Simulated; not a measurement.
**HfS3: element swaps in one structure**

What happens to the structure of HfS3 under Hf → Zr; Hf → Ta? Each swap replaces an element on all its sites; cell and atoms are relaxed again.

Program: an electronic-structure code. Level of theory: DFT PBEsol, scalar-relativistic, plane waves, PAW. These are calculated values, not measurements.

2 further runs of the same task are left out: 2 set aside as unsound or not needed. Runs told in other sessions of the task aren't counted.

**1. The structure to begin with**

It takes space group P2_1/m (No. 11, monoclinic). The conventional cell has a = 5.039 Å, b = 3.568 Å, c = 9.079 Å, α = 90.00°, β = 97.09°, γ = 90.00°. Hf (site symmetry m) is surrounded by 8 S at 2.57 to 2.67 Å. Around S (site symmetry m) lie 1 S at 2.09 Å and 2 Hf at 2.58 Å. S (site symmetry m) has 4 Hf at 2.57 to 2.67 Å in its first shell of neighbours.

As a file:

```cif
data_structure
_symmetry_space_group_name_H-M 'P2_1/m'
_symmetry_Int_Tables_number 11
_cell_length_a 5.0390
_cell_length_b 3.5680
_cell_length_c 9.0793
_cell_angle_alpha 90.000
_cell_angle_beta 97.088
_cell_angle_gamma 90.000
_cell_volume 161.99
loop_
_atom_site_label
_atom_site_type_symbol
_atom_site_symmetry_multiplicity
_atom_site_Wyckoff_symbol
_atom_site_fract_x
_atom_site_fract_y
_atom_site_fract_z
_atom_site_occupancy
Hf1 Hf 2 e 0.28388 0.75000 0.65263 1
S1 S 2 e 0.88567 0.75000 0.17656 1
S2 S 2 e 0.23816 0.25000 0.44667 1
S3 S 2 e 0.52946 0.25000 0.82375 1
```

It goes back to an entry of the Materials Project.

This cell was relaxed beforehand with the same method: volume 20.25 Å³/atom, gap on the mesh 0.89 eV.

**2. Hf → Zr: ZrS3**

ZrS3 comes from an earlier run at this level (8 atoms, E(σ→0) -13576.9838 eV, gap 0.92 eV over the zone).

**3. Hf → Ta: the starting cell**

TaS3 starts from the relaxed positions of HfS3, with all lengths scaled by 0.993, a guess from tabulated radii.

**4. A first look at the start (TaS3)**

input.yaml

```yaml
crystal:
  lattice:
    - [5.0047473517, 0.0, 0.0176398763]
    - [0.0, 3.543793766, 0.0]
    - [-1.1442899197, 0.0, 8.9448072431]
  atoms:
    - { symbol: Ta, position: [0.2838760217, 0.75, 0.6526329082] }
    - { symbol: Ta, position: [0.7161239783, 0.25, 0.3473670918] }
    - { symbol: S, position: [0.8856724828, 0.75, 0.1765573053] }
    - { symbol: S, position: [0.1143275172, 0.25, 0.8234426947] }
    - { symbol: S, position: [0.238155756, 0.25, 0.4466707247] }
    - { symbol: S, position: [0.761844244, 0.75, 0.5533292753] }
    - { symbol: S, position: [0.5294643704, 0.25, 0.8237465025] }
    - { symbol: S, position: [0.4705356296, 0.75, 0.1762534975] }
basis:
  ecutwfc: 420
kpoints:
  mp_grid: { grid: [4, 6, 2] }
hamiltonian:
  xc: pbesol
scf:
  occupations: { method: gaussian, width: 0.1 }
output:
  forces: true
  stress: true
  eigenvalues: true
```

On the command line:

```
$ dft run input.yaml --threads 2 --pin off --max-ram 5120MiB --backend cpu --events-out ev --progress --plain --runs-dir out
```

Output, cut to the lines that bear on the results:

```text
[...]
SCF converged after 8 iterations
Free energy (F): -24928.533463 eV
[...]
E sigma→0 (E₀):  -24928.522748 eV
Entropy (-TS):   -0.021429 eV (-2.679 meV/atom)
Fermi energy:    9.718338 eV
[...]
--- Forces (eV/Å), atoms counted from 1 ---
  atom   1  Ta     0.00063266    -0.00000000     0.14130656
  atom   2  Ta    -0.00063266     0.00000000    -0.14130656
  atom   3  S      1.05596804    -0.00000000     0.32732703
  atom   4  S     -1.05596804     0.00000000    -0.32732703
  atom   5  S     -0.00510424    -0.00000000     0.32985181
  atom   6  S      0.00510424     0.00000000    -0.32985181
  atom   7  S      1.04992998     0.00000000    -0.32386453
  atom   8  S     -1.04992998    -0.00000000     0.32386453
[...]
--- Stress (GPa, compression-positive) ---
       -1.873888       0.000000       0.034407
        0.000000     -12.618843       0.000000
        0.034407       0.000000      -4.103263
  P = ⅓ Tr σ = -6.1987 GPa (-61.987 kbar)
--- Band table (eV; the first three rows and the last of 24) ---
[...]
```

It took 4.1 s on 2 threads of Arm Neoverse V2, shared host; peak memory 0.45 GiB.

Read-out: pressure -6.2 GPa, largest force 1.11 eV/Å, gap on this mesh none (metal). With stress or forces this large, a rough relaxation on a coarse mesh goes ahead of the careful one.

**5. Coarse relaxation (TaS3)**

Changes to input.yaml since step 4:

```diff
@@ -26 +26,6 @@
   eigenvalues: true
+relax:
+  adjacent_minimum: "off"
+  f_tol: 0.05
+  max_steps: 60
+  cell: { stress_tol: 0.5 }
```

On the command line:

```
$ dft run input.yaml --threads 2 --pin off --max-ram 5120MiB --backend cpu --events-out ev --progress --plain --runs-dir out
```

Output:

```text
Warning: RAYON_NUM_THREADS=2 ignored (pool sized by the plan → 2); use --threads N
Engine: dft, aarch64-unknown-linux-gnu
Pseudopotentials: kind: paw
Pseudopotential: Ta, paw, valence charge 13, recommended cutoff 420 eV (normal), Ta.paw
Pseudopotential: S, paw, valence charge 6, recommended cutoff 420 eV (normal), S.paw
Functional definition: PBEsol
  exchange = pbesol_x
  correlation = pbesol_c
Crystal: 8 atoms, lattice volume = 158.715 Å³
Basis set: ecut = 420 eV, 3091 PW (Γ), exchange–correlation on 72×48×128 points (8 copies of the dense FFT grid, shifted against one another)
Bands: 39, of which v1, the nominal top of the filled ones, is band 31 counted from 1 (30 counted from 0)
Symmetry: 4 space group operations
Space group: P21/m (ITA 11), of the structure as read, at distance tolerance 5.4e-5 Å
k-points: 24 of 48
Non-local potential: Ta, projectors of the file, l = 0: 3, l = 1: 2, l = 2: 2, l = 3: 1
Non-local potential: S, projectors of the file, l = 0: 2, l = 1: 2, l = 2: 2
PAW form: soft (Blöchl's): semilocal exchange-correlation on the pseudo side does not see the compensation charge
PAW frozen core: Ta, regenerated for the run's functional, and the local potential with it (the file was generated under x = pbe(κ = 0.804, μ = 0.2195149727645171), c = pbe(β = 0.06672455060314922))
PAW frozen core: S, regenerated for the run's functional, and the local potential with it (the file was generated under x = pbe(κ = 0.804, μ = 0.2195149727645171), c = pbe(β = 0.06672455060314922))
PAW one-centre angular grid: Ta, 590 points (default); XC on 64 Gauss nodes
PAW one-centre angular grid: S, 110 points (default); XC on 64 Gauss nodes
Initial density: superposition of atomic densities (neutral atoms: chi_scale 0, normalization atom), corrected by the library's trained network
Initial wavefunctions: pseudopotential atomic-orbital guess
Functional: x = pbesol(κ = 0.804, μ = 0.12345679012345678), c = pbesol(β = 0.046)
SCF iter   1: F=—  HF=-24928.577303 eV  |F-HF|=—  |Δ(HF+E_count)|=         —  Δρ=1.13e-2  dr2=2.11e-1  ethr=1.77e-3  ⟨swp⟩=6.0  Hψ=4013  notcnv=0
preconditioner: auto → LDOS  [metal: Δε(μ)=0.070 eV  Ē_g=8.442 eV  σ=0.100 eV  W_gap=0.35  n_scr=36 (ndim 8)  ℏωp=20.0 eV  f_vac=0.013  D(μ)=4.44/eV (n_scr^D=30)  β→1.0]
SCF iter   2: F=—  HF=-24928.546992 eV  |F-HF|=—  |Δ(HF+E_count)|=   3.03e-2  Δρ=5.12e-3  dr2=6.55e-2  ethr=3.40e-4  ⟨swp⟩=2.0  Hψ=1810  notcnv=0  defer=60
SCF iter   3: F=—  HF=-24928.534048 eV  |F-HF|=—  |Δ(HF+E_count)|=   1.29e-2  Δρ=1.29e-3  dr2=4.17e-3  ethr=1.06e-4  ⟨swp⟩=2.0  Hψ=1429  notcnv=0  defer=60
SCF iter   4: F=—  HF=-24928.533278 eV  |F-HF|=—  |Δ(HF+E_count)|=   7.70e-4  Δρ=2.66e-4  dr2=1.39e-4  ethr=6.72e-6  ⟨swp⟩=2.0  Hψ=1331  notcnv=0  defer=60
SCF iter   5: F=—  HF=-24928.533296 eV  |F-HF|=—  |Δ(HF+E_count)|=   1.82e-5  Δρ=9.16e-5  dr2=2.49e-5  ethr=2.24e-7  ⟨swp⟩=2.0  Hψ=1408  notcnv=0  defer=60
SCF iter   6: F=—  HF=-24928.533462 eV  |F-HF|=—  |Δ(HF+E_count)|=   1.66e-4  Δρ=2.95e-5  dr2=1.49e-6  ethr=4.02e-8  ⟨swp⟩=2.0  Hψ=1347  notcnv=0  defer=40
SCF iter   7: F=—  HF=-24928.533463 eV  |F-HF|=—  |Δ(HF+E_count)|=   9.45e-7  Δρ=8.64e-6  dr2=2.35e-7  ethr=2.41e-9  ⟨swp⟩=2.0  Hψ=1297  notcnv=0  defer=40
SCF iter   8: F=-24928.533463 eV  HF=-24928.533463 eV  |F-HF|=3.39e-8  |Δ(HF+E_count)|=   2.17e-8  Δρ=3.82e-6  dr2=4.48e-8  ethr=1.61e-10  ⟨swp⟩=9.7  Hψ=4017  notcnv=0
SCF 1 converged in 8 iterations: F = -24928.533463 eV  dr2 = 4.48e-8
relax step   1: F+E_penalty+E_count = -24928.53346286 eV  Δ(F+E_penalty+E_count) = +0.000e0 eV  max|allowed force component| = 1.056e0 eV/Å  Δτ_max = 0.0000 Å  P = -6.199 GPa  Ω = 158.715 Å³  (8 SCF iters, dr2 threshold 1.00e-7 eV, accepted)
Crystal: 8 atoms, lattice volume = 147.453 Å³
Basis set: ecut = 420 eV, 2873 PW (Γ), exchange–correlation on 72×48×128 points (8 copies of the dense FFT grid, shifted against one another)
Initial density: handed on by an earlier stage of this run
Initial wavefunctions: those handed on with the density
iter 1 solved again at ethr=4.68e-4 eV; its pass at ethr=3.10e-3 eV (dr2=2.90e-1 eV) is discarded
SCF iter   1: F=—  HF=-24929.193602 eV  |F-HF|=—  |Δ(HF+E_count)|=         —  Δρ=7.36e-3  dr2=2.94e-1  ethr=4.68e-4  ⟨swp⟩=1.0  Hψ=5343  notcnv=0
preconditioner: auto → Resta (q_TF=auto, 2.361 Å⁻¹)  ε∞=6.7  [insulator: Δε(μ)=0.155 eV  Ē_g=8.710 eV  σ=0.100 eV  W_gap=0.51  n_scr=36 (ndim 8)  ℏωp=20.7 eV  f_vac=0.003  D(μ)=2.95/eV (n_scr^D=14)  ε∞_Penn≈6.7]
SCF iter   2: F=—  HF=-24929.156216 eV  |F-HF|=—  |Δ(HF+E_count)|=   3.74e-2  Δρ=3.50e-3  dr2=4.68e-2  ethr=4.68e-4  ⟨swp⟩=1.0  Hψ=936  notcnv=0
preconditioner: auto → Kerker (q_TF=auto, 2.361 Å⁻¹)  [metal: Δε(μ)=0.063 eV  Ē_g=8.743 eV  σ=0.100 eV  W_gap=0.34  n_scr=36 (ndim 8)  ℏωp=20.7 eV  f_vac=0.003  D(μ)=2.34/eV (n_scr^D=10)]
SCF iter   3: F=—  HF=-24929.147872 eV  |F-HF|=—  |Δ(HF+E_count)|=   8.34e-3  Δρ=9.30e-4  dr2=1.93e-3  ethr=7.55e-5  ⟨swp⟩=2.0  Hψ=1248  notcnv=0
SCF iter   4: F=—  HF=-24929.147851 eV  |F-HF|=—  |Δ(HF+E_count)|=   2.07e-5  Δρ=2.16e-4  dr2=1.14e-4  ethr=3.11e-6  ⟨swp⟩=2.0  Hψ=1347  notcnv=0
SCF iter   5: F=—  HF=-24929.147927 eV  |F-HF|=—  |Δ(HF+E_count)|=   7.56e-5  Δρ=6.35e-5  dr2=1.89e-5  ethr=1.84e-7  ⟨swp⟩=2.0  Hψ=1385  notcnv=0
SCF iter   6: F=—  HF=-24929.147935 eV  |F-HF|=—  |Δ(HF+E_count)|=   8.31e-6  Δρ=2.40e-5  dr2=5.07e-6  ethr=3.05e-8  ⟨swp⟩=2.0  Hψ=1367  notcnv=0
SCF iter   7: F=-24929.147935 eV  HF=-24929.147936 eV  |F-HF|=1.81e-7  |Δ(HF+E_count)|=   1.79e-7  Δρ=6.50e-6  dr2=2.82e-7  ethr=1.29e-9  ⟨swp⟩=5.2  Hψ=4258  notcnv=0
SCF 2 converged in 7 iterations: F = -24929.147935 eV  dr2 = 2.82e-7
relax step   2: F+E_penalty+E_count = -24929.14793535 eV  Δ(F+E_penalty+E_count) = -6.145e-1 eV  max|allowed force component| = 1.467e0 eV/Å  Δτ_max = 0.0452 Å  P = +0.454 GPa  Ω = 147.453 Å³  energy of the carried Pulay correction = +1.284e-3 eV  (7 SCF iters, dr2 threshold 8.00e-7 eV, accepted)
Crystal: 8 atoms, lattice volume = 138.353 Å³
Basis set: ecut = 420 eV, 2699 PW (Γ), exchange–correlation on 72×48×128 points (8 copies of the dense FFT grid, shifted against one another)
iter 1 solved again at ethr=3.58e-4 eV; its pass at ethr=3.10e-3 eV (dr2=2.22e-1 eV) is discarded
SCF iter   1: F=—  HF=-24929.412901 eV  |F-HF|=—  |Δ(HF+E_count)|=         —  Δρ=1.15e-2  dr2=2.22e-1  ethr=3.58e-4  ⟨swp⟩=1.0  Hψ=5740  notcnv=0
preconditioner: auto → Kerker (q_TF=auto, 2.387 Å⁻¹)  [metal: Δε(μ)=0.075 eV  Ē_g=8.771 eV  σ=0.100 eV  W_gap=0.39  n_scr=28 (ndim 8)  ℏωp=21.4 eV  f_vac=0.000  D(μ)=2.71/eV (n_scr^D=12)]
SCF iter   2: F=—  HF=-24929.374994 eV  |F-HF|=—  |Δ(HF+E_count)|=   3.79e-2  Δρ=6.50e-3  dr2=7.60e-2  ethr=3.58e-4  ⟨swp⟩=1.0  Hψ=936  notcnv=0
SCF iter   3: F=—  HF=-24929.356365 eV  |F-HF|=—  |Δ(HF+E_count)|=   1.86e-2  Δρ=1.25e-3  dr2=4.77e-3  ethr=1.23e-4  ⟨swp⟩=2.0  Hψ=1326  notcnv=0
SCF iter   4: F=—  HF=-24929.356112 eV  |F-HF|=—  |Δ(HF+E_count)|=   2.53e-4  Δρ=5.78e-4  dr2=1.15e-3  ethr=7.69e-6  ⟨swp⟩=2.5  Hψ=1419  notcnv=0
SCF iter   5: F=—  HF=-24929.356186 eV  |F-HF|=—  |Δ(HF+E_count)|=   7.40e-5  Δρ=1.71e-4  dr2=9.48e-5  ethr=1.86e-6  ⟨swp⟩=2.4  Hψ=1338  notcnv=0
SCF iter   6: F=—  HF=-24929.356171 eV  |F-HF|=—  |Δ(HF+E_count)|=   1.50e-5  Δρ=5.78e-5  dr2=1.80e-5  ethr=1.53e-7  ⟨swp⟩=2.0  Hψ=1314  notcnv=0
SCF iter   7: F=—  HF=-24929.356173 eV  |F-HF|=—  |Δ(HF+E_count)|=   1.14e-6  Δρ=1.95e-5  dr2=1.63e-6  ethr=2.91e-8  ⟨swp⟩=2.1  Hψ=1242  notcnv=0
SCF iter   8: F=-24929.356173 eV  HF=-24929.356173 eV  |F-HF|=4.50e-8  |Δ(HF+E_count)|=   2.36e-7  Δρ=5.81e-6  dr2=1.44e-7  ethr=1.29e-9  ⟨swp⟩=6.8  Hψ=3856  notcnv=0
SCF 3 converged in 8 iterations: F = -24929.356173 eV  dr2 = 1.44e-7
relax step   3: F+E_penalty+E_count = -24929.35617275 eV  Δ(F+E_penalty+E_count) = -2.082e-1 eV  max|allowed force component| = 6.520e-1 eV/Å  Δτ_max = 0.1981 Å  P = +3.777 GPa  Ω = 138.353 Å³  energy of the carried Pulay correction = +2.392e-3 eV  (8 SCF iters, dr2 threshold 8.00e-7 eV, accepted)
[... 13 lines left out ...]
relax step   4: F+E_penalty+E_count = -24929.39693690 eV  Δ(F+E_penalty+E_count) = -4.076e-2 eV  max|allowed force component| = 1.182e0 eV/Å  Δτ_max = 0.0832 Å  P = +2.036 GPa  Ω = 141.159 Å³  energy of the carried Pulay correction = +2.043e-3 eV  (8 SCF iters, dr2 threshold 8.00e-7 eV, accepted)
[... 12 lines left out ...]
relax step   5: F+E_penalty+E_count = -24929.52812870 eV  Δ(F+E_penalty+E_count) = -1.312e-1 eV  max|allowed force component| = 1.613e-1 eV/Å  Δτ_max = 0.0642 Å  P = -1.107 GPa  Ω = 144.757 Å³  energy of the carried Pulay correction = +1.605e-3 eV  (7 SCF iters, dr2 threshold 8.00e-7 eV, accepted)
[... 11 lines left out ...]
relax step   6: F+E_penalty+E_count = -24929.54299980 eV  Δ(F+E_penalty+E_count) = -1.487e-2 eV  max|allowed force component| = 1.458e-1 eV/Å  Δτ_max = 0.0224 Å  P = +0.061 GPa  Ω = 143.365 Å³  energy of the carried Pulay correction = +1.773e-3 eV  (6 SCF iters, dr2 threshold 8.00e-7 eV, accepted)
[... 11 lines left out ...]
relax step   7: F+E_penalty+E_count = -24929.54621965 eV  Δ(F+E_penalty+E_count) = -3.220e-3 eV  max|allowed force component| = 9.717e-3 eV/Å  Δτ_max = 0.0408 Å  P = +0.010 GPa  Ω = 143.238 Å³  energy of the carried Pulay correction = +1.789e-3 eV  (6 SCF iters, dr2 threshold 8.00e-7 eV, accepted)
Initial wavefunctions: pseudopotential atomic-orbital guess (no wavefunctions were taken with the density)
iter 1 solved again at ethr=1.53e-7 eV; its pass at ethr=3.10e-3 eV (dr2=9.48e-5 eV) is discarded
SCF iter   1: F=—  HF=-24929.544969 eV  |F-HF|=—  |Δ(HF+E_count)|=         —  Δρ=7.01e-5  dr2=9.07e-7  ethr=1.53e-7  ⟨swp⟩=3.5  Hψ=6454  notcnv=0
preconditioner: auto → Kerker (q_TF=auto, 2.373 Å⁻¹)  [metal: Δε(μ)=0.059 eV  Ē_g=8.678 eV  σ=0.100 eV  W_gap=0.32  n_scr=36 (ndim 8)  ℏωp=21.0 eV  f_vac=0.001  D(μ)=2.18/eV (n_scr^D=10)]
SCF iter   2: F=—  HF=-24929.545044 eV  |F-HF|=—  |Δ(HF+E_count)|=   7.46e-5  Δρ=3.68e-5  dr2=3.32e-7  ethr=1.46e-9  ⟨swp⟩=2.1  Hψ=1433  notcnv=0
SCF iter   3: F=—  HF=-24929.545044 eV  |F-HF|=—  |Δ(HF+E_count)|=   5.65e-7  Δρ=3.68e-6  dr2=4.74e-8  ethr=5.36e-10  ⟨swp⟩=2.2  Hψ=1703  notcnv=0
SCF iter   4: F=—  HF=-24929.545044 eV  |F-HF|=—  |Δ(HF+E_count)|=   3.54e-9  Δρ=1.69e-6  dr2=2.14e-8  ethr=7.64e-11  ⟨swp⟩=2.0  Hψ=1252  notcnv=0
SCF iter   5: F=-24929.545044 eV  HF=-24929.545044 eV  |F-HF|=7.97e-10  |Δ(HF+E_count)|=  2.58e-10  Δρ=6.34e-7  dr2=1.16e-9  ethr=1.29e-11  ⟨swp⟩=4.2  Hψ=3844  notcnv=0
SCF 8 converged in 5 iterations: F = -24929.545044 eV  dr2 = 1.16e-9
relax step   8: F+E_penalty+E_count = -24929.54504434 eV  Δ(F+E_penalty+E_count) = +1.175e-3 eV  max|allowed force component| = 9.544e-3 eV/Å  Δτ_max = 0.0000 Å  P = +0.003 GPa  Ω = 143.238 Å³  stress off target by 1.31e-2 GPa  SCF on the basis re-selected at this cell (its energy is not comparable with the rows above)  (5 SCF iters)
basis re-selected at this cell: Δ(F+E_penalty+E_count) = +1.175e-3 eV, ΔP = -0.007 GPa vs the last step (what re-selecting the basis moved, of the pressure what is left beyond the Pulay correction that the steps carried, after the strain that the cell walked since its last selection, with what the two solves' SCF thresholds leave and, on support functions, any second-order correction that the steps lacked; it is no measure of the basis error at this ecutwfc). This SCF's stress stands 1.31e-2 GPa from its target on what of the cell is left free (relax.cell.stress_tol is 5.00e-1 GPa) and its largest allowed force component is 9.54e-3 eV/Å (relax.f_tol is 5.00e-2 eV/Å): within both
SCF converged after 5 iterations
Free energy (F): -24929.545044 eV
Harris-Foulkes:  -24929.545044 eV  (|F-HF|=7.97e-10)
Internal energy: -24929.534168 eV  (E = F + TS)
E sigma→0 (E₀):  -24929.539606 eV
Entropy (-TS):   -0.010876 eV (-1.360 meV/atom)
Fermi energy:    11.032078 eV
--- Per-component energies (eV) ---
  E_band       = -336.233730
  E_kinetic    = 1375.241204
  E_local      = -3135.637063  (includes V_loc(G=0)·N_el)
  E_nonlocal   = 207.149371
  E_hartree    = 1206.534021
  E_xc         = -1013.459270
  E_vxc        = -935.551433  (∫ρ·V_xc dr)
  E_paw        = -20049.883104  (= ΣΔE_a)
  E_vpaw       = -260.503203  (= ΣTr[D̂ρ^β])
  E_aug_tail   = 0.000305  (compensation charges beyond the density's cutoff)
  E_ewald      = -3520.278621
  E_core_change = 0.798989  (= ΣΔE_core)
  E_smearing   = -0.010876  (= −TS)
  E_closure    = 0.000000  (closes the sum)
  Σ components = -24929.545044   (vs F -24929.545044, Δ=0.00e0)
--- Forces (eV/Å), atoms counted from 1 ---
  atom   1  Ta     0.00954363     0.00000000    -0.00691573
  atom   2  Ta    -0.00954363     0.00000000     0.00691573
  atom   3  S      0.00386245     0.00000000    -0.00637406
  atom   4  S     -0.00386245     0.00000000     0.00637406
  atom   5  S      0.00268522     0.00000000    -0.00756408
  atom   6  S     -0.00268522     0.00000000     0.00756408
  atom   7  S      0.00655327     0.00000000     0.00409320
  atom   8  S     -0.00655327     0.00000000    -0.00409320
  max |Σ_I F_I| component: 1.73e-18 eV/Å
--- Stress (GPa, compression-positive) ---
       -0.003079       0.000000       0.001021
        0.000000      -0.001986       0.000000
        0.001021       0.000000       0.013080
  P = ⅓ Tr σ = 0.0027 GPa (0.027 kbar)
--- Band table (eV; the first three rows and the last of 24) ---
  k-point 0: bands = ["-58.1518", "-58.1512", "-24.7039", "-24.7022", "-24.6884", "-24.6773", "-24.5788", "-24.5739", "-5.5212", "-4.7775", "-3.8006", "-2.2743", "-0.5881", "-0.5641", "2.6824", "3.2343", "3.6682", "3.9197", "4.8906", "6.3123", "6.3427", "6.7921", "7.6556", "8.3480", "8.6640", "8.8876", "9.0350", "9.0501", "9.1165", "9.9458", "9.9467", "10.3120", "12.8228", "12.9417", "13.1674", "13.2786", "13.3629", "13.9047", "14.1610"]
  k-point 1: bands = ["-58.1518", "-58.1512", "-24.7039", "-24.7022", "-24.6884", "-24.6773", "-24.5788", "-24.5739", "-5.4110", "-5.0007", "-3.6559", "-2.2783", "-0.5842", "-0.5680", "2.7358", "2.9777", "3.6100", "3.6680", "5.9405", "6.3225", "6.3838", "6.6929", "7.6932", "7.7616", "8.6854", "8.8831", "8.9385", "9.0552", "9.1382", "9.4002", "9.8633", "10.8606", "12.8107", "12.9363", "13.0836", "13.3479", "13.3499", "13.9213", "14.1731"]
  k-point 2: bands = ["-58.1499", "-58.1493", "-24.6951", "-24.6928", "-24.6831", "-24.6717", "-24.6355", "-24.6335", "-5.2273", "-4.6244", "-3.7472", "-2.2294", "-0.4900", "-0.4673", "2.9165", "3.2356", "3.8889", "3.9569", "5.0128", "6.0307", "6.1015", "6.4678", "6.5295", "7.9480", "8.3451", "8.3834", "8.5233", "8.6292", "8.9283", "8.9982", "10.6538", "11.1593", "12.6649", "12.7820", "13.0370", "13.4030", "13.5108", "13.7062", "13.9504"]
  k-point 23: bands = ["-58.1440", "-58.1440", "-24.8091", "-24.8091", "-24.6746", "-24.6746", "-24.6527", "-24.6527", "-3.3295", "-3.3295", "-2.6396", "-2.6396", "-2.3232", "-2.3232", "3.2164", "3.2164", "5.0330", "5.0330", "5.5131", "5.5131", "6.7167", "6.7167", "6.8882", "6.8882", "7.3045", "7.3045", "7.5133", "7.5133", "8.7270", "8.7270", "9.5735", "9.5735", "12.2364", "12.2364", "12.9460", "12.9460", "13.3551", "13.3551", "13.9911"]
--- Relaxed structure (7 steps of the walk, 7 accepted, 1 SCFs on fresh bases) ---
  F+E_penalty+E_count = -24929.54504434 eV   max|allowed force component| = 9.544e-3 eV/Å   (the final SCF, on the basis selected at the relaxed cell)
  cell:  # Å, volume = 143.2380 Å³
    - [4.807451244406618, 1.2433442801078902e-17, -0.03835537206587136]
    - [8.812449139470172e-18, 3.3196077217596103, -2.4106974249759097e-18]
    - [-1.1994000357698034, -8.930322303076054e-18, 8.985025839296432]
  atoms:
    - { symbol: Ta, position: [0.29249325428696904, 0.7499999999999999, 0.6613041163493114] }
    - { symbol: Ta, position: [0.7075067457130306, 0.24999999999999994, 0.3386958836506885] }
    - { symbol: S, position: [0.9075346609957857, 0.7499999999999999, 0.17610314117334405] }
    - { symbol: S, position: [0.09246533900421414, 0.24999999999999994, 0.8238968588266556] }
    - { symbol: S, position: [0.2372577546091886, 0.24999999999999994, 0.45196760020079074] }
    - { symbol: S, position: [0.7627422453908111, 0.7499999999999999, 0.5480323997992093] }
    - { symbol: S, position: [0.5785200369472767, 0.24999999999999994, 0.8236830356492055] }
    - { symbol: S, position: [0.4214799630527232, 0.7499999999999999, 0.1763169643507942] }
```

Run time: 36 s. Hardware: 2 threads of Arm Neoverse V2, shared host; peak memory 0.48 GiB.

The steps of the relaxation:

| step | energy from step 1 (eV/cell) | largest force component (eV/Å) | pressure (GPa) | volume (Å³) |
| --- | --- | --- | --- | --- |
| 1 | 0.0000 | 1.0560 | -6.20 | 158.71 |
| 2 | -0.6145 | 1.4667 | 0.45 | 147.45 |
| 3 | -0.8227 | 0.6520 | 3.78 | 138.35 |
| 4 | -0.8635 | 1.1817 | 2.04 | 141.16 |
| 5 | -0.9947 | 0.1613 | -1.11 | 144.76 |
| 6 | -1.0095 | 0.1458 | 0.06 | 143.37 |
| 7 | -1.0128 | 0.0097 | 0.01 | 143.24 |
| 8 | -1.0116 | 0.0095 | 0.00 | 143.24 |

Step 1 is the start. Step 8 repeats the geometry before it on a plane-wave basis chosen anew for that cell, so its energy need not be comparable with the rows above.

|  | before | after | change |
| --- | --- | --- | --- |
| a (Å) | 5.005 | 4.808 | -3.9 % |
| b (Å) | 3.544 | 3.320 | -6.3 % |
| c (Å) | 9.018 | 9.065 | +0.5 % |
| β (°) | 97.09 | 98.06 | +1.0 % |
| volume (Å³/atom) | 19.84 | 17.90 | -9.8 % |
| shortest distance (Å) | 2.077 | 2.337 | +12.5 % |
| space group (0.01 Å) | P2_1/m | P2_1/m | same |

The run keeps the 4 symmetry operations of the start, so it could not have lowered the symmetry.

(Continued in part 2 of 2.)
